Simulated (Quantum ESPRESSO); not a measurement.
A calculation with Quantum ESPRESSO 7.5 of MgSi (ASE script, structure typed inline):

run.py

```python
import numpy as np
from ase.calculators.espresso import Espresso, EspressoProfile
from ase import Atoms

atoms = Atoms(['Si', 'Mg'],
              cell=[[2.908394, 0.0, 0.0], [0.0, 2.908394, 0.0], [0.0, 0.0, 4.103427]],
              scaled_positions=[[0.5, 0.5, 0.5], [0.0, 0.0, 0.0]],
              pbc=True)

input_data = {
    'control': {'calculation': 'scf', 'prefix': 'pwscf', 'outdir': './tmp', 'tprnfor': True, 'tstress': True, 'disk_io': 'nowf'},
    'system': {'ecutwfc': 55.0, 'ecutrho': 440.0, 'nbnd': 8, 'occupations': 'smearing', 'smearing': 'fd', 'degauss': 0.00367493},
    'electrons': {'conv_thr': 4e-10, 'electron_maxstep': 120, 'mixing_beta': 0.5},
}
pseudopotentials = {'Si': 'Si.pbe-n-rrkjus_psl.1.0.0.UPF', 'Mg': 'Mg.pbe-n-kjpaw_psl.0.3.0.UPF'}
profile = EspressoProfile(command='pw.x', pseudo_dir='pseudo')
dft = Espresso(profile=profile, input_data=input_data, pseudopotentials=pseudopotentials, kpts=(9, 9, 7), koffset=(0, 0, 0))
atoms.calc = dft

print(f'energy {atoms.get_potential_energy():.8f} eV')
print('forces (eV/A)')
print(np.round(atoms.get_forces(), 6))
print('stress (eV/A^3, Voigt)')
print(np.round(atoms.get_stress(), 8))
print(f'Fermi level {dft.get_fermi_level():.4f} eV')
```

Potentials or basis: SSSP 1.3 efficiency PBE.

The run is started by

```console
$ OMP_NUM_THREADS=1 python run.py
```

The cell comes from a database or a generator and needn't be the stable form of this composition.

Write the same calculation in another form: native input, structure typed inline.

As run:

File pw.in:

```
&CONTROL
  calculation = 'scf'
  prefix = 'pwscf'
  outdir = './tmp'
  pseudo_dir = './pseudo'
  tprnfor = .true.
  tstress = .true.
  disk_io = 'nowf'
/
&SYSTEM
  ibrav = 0
  nat = 2
  ntyp = 2
  ecutwfc = 55
  ecutrho = 440
  nbnd = 8
  occupations = 'smearing'
  smearing = 'fd'
  degauss = 0.00367493
/
&ELECTRONS
  conv_thr = 4d-10
  electron_maxstep = 120
  mixing_beta = 0.5
/
ATOMIC_SPECIES
Si    28.0850 Si.pbe-n-rrkjus_psl.1.0.0.UPF
Mg    24.3050 Mg.pbe-n-kjpaw_psl.0.3.0.UPF
CELL_PARAMETERS angstrom
   2.9083940000    0.0000000000    0.0000000000
   0.0000000000    2.9083940000    0.0000000000
   0.0000000000    0.0000000000    4.1034270000
ATOMIC_POSITIONS crystal
Si     0.5000000000    0.5000000000    0.5000000000
Mg     0.0000000000    0.0000000000    0.0000000000
K_POINTS automatic
9 9 7 0 0 0
```

Potentials or basis: SSSP 1.3 efficiency PBE.

Launch:

```sh
$ OMP_NUM_THREADS=1 pw.x -in pw.in > pw.out
```

Both were run:

|  | ASE script, structure typed inline | native input, structure typed inline |
| --- | --- | --- |
| Pressure | -0.1 GPa | -0.1 GPa |
| Band gap on the k mesh | none (metal or under the smearing width) | none (metal or under the smearing width) |

Keys that steer only the numerical path or the files written may differ.

Of two timed runs behind this (PBE single point; inputs of 2 atoms), the shorter needed 13 s of wall time and the longer 14 s, on one thread of Arm Neoverse V1. The hosts were shared with other jobs.
